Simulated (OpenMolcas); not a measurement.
# Pa⁴⁺ among point charges: CASSCF and CASPT2 levels and susceptibility

How does a field of 12 point charges split the states of Pa⁴⁺, and what χT follows?

Method: state-averaged CASSCF and CASPT2, spin-orbit coupling by RASSI with atomic mean-field integrals. Code: OpenMolcas 26.06.

### 1 Starting point

* Species: Pa⁴⁺ (protactinium, Z = 91, 87 electrons)
* Basis: ANO-RCC-VTZP [9s8p6d4f2g1h], 120 functions
* Scalar Hamiltonian: DKH2, point nucleus
* Inactive shells: 1s 2s 2p 3s 3p 3d 4s 4p 4d 4f 5s 5p 5d 6s 6p
* Active space: 1 electron in 7 orbitals (5f)
* Some configurations of this space: 5f
* Orbitals: optimised for the highest spin of each parity, averaged over all roots

The outer shells:

5f
```
5f [↑ ][  ][  ][  ][  ][  ][  ]
```

The ion sits among 12 point charges of -1 e arranged as a cuboctahedron (Oh), 2.68 Å from the ion.

Each step is its own input file, run in one work folder so that later steps find the files of earlier ones. Labels, J, g values, rates, χT and fits are worked out afterwards by a script from the matrices that RASSI stores. The input lists half of the charges; inversion (Group=XYZ) makes the rest.

### 2 One- and two-electron integrals

The input, a.inp:

```
&GATEWAY
Coord
1

Pa 0.0 0.0 0.0
Basis=ANO-RCC-VTZP
Group=XYZ
NoMove
AngMom=0.0 0.0 0.0
AMFI
XField
6 Angstrom 0
1.895046 1.895046 0.000000 -1.000000
1.895046 -1.895046 0.000000 -1.000000
0.000000 1.895046 1.895046 -1.000000
0.000000 1.895046 -1.895046 -1.000000
1.895046 0.000000 1.895046 -1.000000
1.895046 0.000000 -1.895046 -1.000000
&SEWARD
```

Command:

```sh
OMP_NUM_THREADS=1 MOLCAS_MEM=2252 MOLCAS_PROJECT=a pymolcas a.inp > a.log
```

Standard output:

```text
Basis set label: PA.ANO-RCC...9S8P6D4F2G1H.

      Electronic valence basis set:
      ------------------
      Associated Effective Charge  91.000000 au
      Associated Actual Charge     91.000000 au
      Nuclear Model: Point charge

      Shell  nPrim  nBasis  Cartesian Spherical Contaminant
         s      27       9        X
         p      24       8        X
         d      18       6                 X
         f      14       4                 X
         g       6       2                 X
         h       3       1                 X
                  Relativistic Douglas-Kroll-Hess integrals:
                    - DKH order of Hamiltonian: 2
                    - DKH order of Properties : 0
                  Atomic mean-field integrals
```

### 3 CASSCF: doublets of odd parity, 7 roots

The input, a.inp:

```
&RASSCF
FileOrb=start.orb
Symmetry=2
Spin=2
nActEl=1 0 0
Inactive=21 22
Ras2=0 7
CIRoot=7 7 1
SDav=7
CIMx=300
Iter=120 100
PrWF=0.3
OrbListing=Nothing
MaxOrb=0
>>> COPY $Project.JobIph JOB001
```

start.orb holds the contracted functions of the basis, ordered by shell, or the orbitals of the step before.

Standard output, cut to the lines that bear on the results:

```text
[...]
      Number of active orbitals                  7
[...]
      Spin quantum number                      0.5
[...]
      Active orbitals                            0   7
[...]
      Number of CSFs                             7
      Number of root(s) required                 7
[...]
      Convergence after  9 iterations
[...]
      Natural orbitals and occupation numbers for root  1
      sym 2:  -0.000000   0.000000  -0.000000   1.000000  -0.000000   0.000000   0.000000
      Natural orbitals and occupation numbers for root  2
      sym 2:  -0.000000   1.000000  -0.000000  -0.000000   0.000000   0.000000   0.000000
      Natural orbitals and occupation numbers for root  3
      sym 2:  -0.000000  -0.000000  -0.000000  -0.000000   1.000000   0.000000  -0.000000
::    RASSCF root number  1 Total energy: -27184.90646424
::    RASSCF root number  2 Total energy: -27184.90646424
::    RASSCF root number  3 Total energy: -27184.90646424
::    RASSCF root number  4 Total energy: -27184.90444985
::    RASSCF root number  5 Total energy: -27184.90415954
::    RASSCF root number  6 Total energy: -27184.90415954
::    RASSCF root number  7 Total energy: -27184.90415954
```

### 4 RASSI: spin-orbit coupling between the states

The input, a.inp:

```
&RASSI
NrOfJobIphs=1 7
1 2 3 4 5 6 7
IphNames
JOB001
EJob
SpinOrbit
DIPRint=1.0
SOCoupling=1000.0
Subsets=2
Property=9
'ANGMOM' 1 'ANGMOM' 2 'ANGMOM' 3 'MLTPL  1' 1 'MLTPL  1' 2 'MLTPL  1' 3
'AMFI' 1 'AMFI' 2 'AMFI' 3
SOProperty=3
'ANGMOM' 1 'ANGMOM' 2 'ANGMOM' 3
```

Command:

```sh
OMP_NUM_THREADS=1 MOLCAS_MEM=2252 MOLCAS_PROJECT=a pymolcas a.inp > a.log
```

Standard output, cut to the lines that bear on the results:

```text
SPIN-FREE ENERGIES:
  (Shifted by EMIN (a.u.) =     -27184.9064642416)
 SF State       Relative EMIN(au)   Rel lowest level(eV)    D:o, cm**(-1)      L_eff
     1             0.0000000000        0.0000000000              0.0000         3.0
     2             0.0000000000        0.0000000000              0.0000         3.0
     3             0.0000000000        0.0000000000              0.0000         3.0
     4             0.0020143885        0.0548143025            442.1072         3.0
     5             0.0023047062        0.0627142516            505.8246         3.0
     6             0.0023047062        0.0627142516            505.8246         3.0
     7             0.0023047062        0.0627142516            505.8246         3.0
     Dipole printing threshold changed to   1.00000000E+00
Eigenvalues of complex Hamiltonian:
   -----------------------------------
  (Shifted by EMIN (a.u.) =     -27184.9064642416)
 SO State       Relative EMIN(au)   Rel lowest level(eV)    D:o, cm**(-1)     J-value
     1            -0.0158116697        0.0000000000              0.0000         1.6
     2            -0.0158116697        0.0000000000              0.0000         1.6
     3            -0.0158116696        0.0000000033              0.0000         2.3
     4            -0.0158116696        0.0000000033              0.0000         2.3
     5            -0.0144652608        0.0366376532            295.5026         2.0
     6            -0.0144652608        0.0366376532            295.5026         2.0
     7             0.0124170924        0.7681437496           6195.4972         2.8
     8             0.0124170924        0.7681437496           6195.4972         2.8
     9             0.0139896812        0.8109360691           6540.6405         2.5
    10             0.0139896812        0.8109360691           6540.6405         2.5
    11             0.0139896814        0.8109360747           6540.6405         3.0
[...]
```

These steps: 7.7 s of run time, 1 thread, shared host.

States without spin-orbit coupling:

```csv
state,degeneracy,E (cm-1),free-ion L (%)
2T1,3,0,F (100)
2A2,1,442,F (100)
2T2,3,506,F (100)
```

With spin-orbit coupling:

| E (cm-1) | Degeneracy | Label | 2S+1 | J | abs mJ (%) | g |
| --- | --- | --- | --- | --- | --- | --- |
| 0.0 | 4 | Γ8 | 2 | 2.50 | 1/2 (50) |  |
| 295.5 | 2 | Γ7 | 2 | 2.50 | 3/2 (83) | 1.42 1.42 1.42 |
| 6195 | 2 | Γ6 | 2 | 3.50 | 1/2 (58) | 2.67 2.67 2.67 |
| 6541 | 4 | Γ8 | 2 | 3.50 | 3/2 (37) |  |
| 6679 | 2 | Γ7 | 2 | 3.50 | 5/2 (75) | 3.42 3.42 3.42 |

Principal g values are given for doublets only; a zero marks a field direction without first-order Zeeman splitting.

Powder χT (cm³ K/mol): 0.49 at 2 K, 0.49 at 5 K, 0.50 at 10 K, 0.51 at 20 K, 0.56 at 50 K, 0.63 at 100 K, 0.68 at 150 K, 0.71 at 200 K, 0.74 at 250 K, 0.75 at 300 K.

Stevens parameters of the J = 5/2 multiplet, 296 cm⁻¹ wide (cm⁻¹): B40 = -8.208e-01, B44 = -4.105e+00.

Orbitals of the lowest block (energies include the constant potential of the surroundings):

```csv
shell,space,energy (hartree),mean occupation,⟨r²⟩ (bohr²)
1s,inactive,-4148.5488,2.000,0.000241
2s,inactive,-779.1571,2.000,0.00396
2p,inactive,-655.8562,6.000,0.00350
3s,inactive,-198.3947,2.000,0.0258
3p,inactive,-163.3870,6.000,0.0273
3d,inactive,-129.8471,10.000,0.0230
4s,inactive,-51.1196,2.000,0.120
4p,inactive,-39.4228,6.000,0.138
4d,inactive,-26.5866,10.000,0.152
4f,inactive,-13.1303,14.000,0.153
5s,inactive,-11.0119,2.000,0.527
5p,inactive,-7.2905,6.000,0.658
5d,inactive,-2.9313,10.000,0.927
5f,RAS2,,1.000,2.24
6s,inactive,-0.9815,2.000,2.53
6p,inactive,0.0696,6.000,3.49
```

### 5 CASPT2: IPEA 0.25, imaginary shift 0.1 (closed shells correlated: 6s 6p)

The input, a.inp:

```
>>> COPY JOB001 $Project.JobIph
&CASPT2
Multistate=7 1 2 3 4 5 6 7
NoMult
Frozen=20 19
IPEA=0.25
Imaginary=0.1
MaxIter=60
WThr=0.0 0.3 0.05
PrWF=0.5
NoMix
```

Standard output:

```text
Orbital specifications:
      -----------------------

      Symmetry species                           1   2
                                                ag  au
      Frozen orbitals                           20  19
      Inactive orbitals                          1   3
      Active orbitals                            0   7
      Secondary orbitals                        36  34
      Deleted orbitals                           0   0
      Number of basis functions                 57  63
Type of calculation                        SS-CASPT2
      Fock operator                              state-specific
      IPEA shift                                 0.25
      Real shift                                 0.00
      Imaginary shift                            0.10
      The input orbitals will be transformed to quasi-canonical
Reference energy:      -27184.9064642416
      E2 (Non-variational):      -0.1973464599
      Shift correction:          -0.0001678252
      E2 (Variational):          -0.1975142851
      Total energy:          -27185.1039785267
      Residual norm:              0.0000001925
      Reference weight:           0.94967
      Contributions to the CASPT2 correlation energy
      Active & Virtual Only:          0.0000000000
      One Inactive Excited:          -0.0456116018
      Two Inactive Excited:          -0.1517348581
Reference energy:      -27184.9064642416
      E2 (Non-variational):      -0.1972136416
      Shift correction:          -0.0001670202
      E2 (Variational):          -0.1973806618
      Total energy:          -27185.1038449034
      Residual norm:              0.0000001916
      Reference weight:           0.94976
      Contributions to the CASPT2 correlation energy
      Active & Virtual Only:          0.0000000000
      One Inactive Excited:          -0.0454792877
      Two Inactive Excited:          -0.1517343539
::    CASPT2 Root  1     Total energy: -27185.10397853
::    CASPT2 Root  2     Total energy: -27185.10384490
::    CASPT2 Root  3     Total energy: -27185.10398657
::    CASPT2 Root  4     Total energy: -27185.10037164
::    CASPT2 Root  5     Total energy: -27185.10144956
::    CASPT2 Root  6     Total energy: -27185.10138871
::    CASPT2 Root  7     Total energy: -27185.10142022
```

Time for this run: 9.1 s (1 thread, shared host).

SS-CASPT2: lowest energy less the reference's lowest, -0.1975 hartree; reference weights 0.950 to 0.951.

Spin-free states, with their symmetry labels:

```csv
state,degeneracy,E (cm-1),free-ion L (%)
2T1,3,0,F (100)
2T2,3,552,F (100)
2A2,1,782,F (100)
```

With spin-orbit coupling:

```
E (cm-1)  Degeneracy  Label  2S+1     J  abs mJ (%)               g
       0           4     Γ8     2  2.50    1/2 (50)                
     450           2     Γ7     2  2.50    3/2 (83)  1.45 1.45 1.45
    6180           2     Γ6     2  3.50    1/2 (58)  2.67 2.67 2.67
    6560           4     Γ8     2  3.50    3/2 (37)                
    6880           2     Γ7     2  3.50    5/2 (75)  3.45 3.45 3.45
```

Powder χT (cm³ K/mol): 0.49 at 2 K, 0.49 at 5 K, 0.49 at 10 K, 0.50 at 20 K, 0.53 at 50 K, 0.58 at 100 K, 0.63 at 150 K, 0.66 at 200 K, 0.69 at 250 K, 0.71 at 300 K.

### 6 The methods side by side

A. CASSCF
B. SS-CASPT2, IPEA 0.25, imaginary shift 0.1 (closed shells correlated: 6s 6p)

```csv
method,ground state,first state of that spin (cm-1),first gap with spin-orbit (cm-1),χT at 300 K
A,2T1,2A2 442.1,295.5,0.75
B,2T1,2T2 552.5,451.2,0.71
```

### 7 Summary of results

| quantity | value |
| --- | --- |
| method | SS-CASPT2, IPEA 0.25, imaginary shift 0.1 (closed shells correlated: 6s 6p) |
| spin-free ground state | 2T1, 3-fold in its orbital part |
| first state of the same spin within the active space | 2T2 at 552 cm⁻¹ |
| lowest level | 4-fold Γ8 |
| next level | 451.2 cm⁻¹ |
| χT at 300 K | 0.71 cm³ K/mol |
| effective moment at 300 K | 2.39 μB |

Cost by method:

```csv
method,time of its own steps,time with the reference
A. CASSCF,7.7 s,7.7 s
"B. SS-CASPT2, IPEA 0.25, imaginary shift 0.1, +6s 6p",9.1 s,17 s
```

Times are of one thread on a shared host.

What this shows: The spin-free ground state (2T1) comes to 100 % from free-ion F terms and keeps the highest spin of the shell. CASPT2 does not keep the components of a term degenerate, and the means are used. Point charges carry no covalency, so the field is a model and not that of real ligands.

Cost: of two timed runs behind this, the shorter took 7.7 s of wall time and the longer 9.1 s, on one thread (processor not recorded).
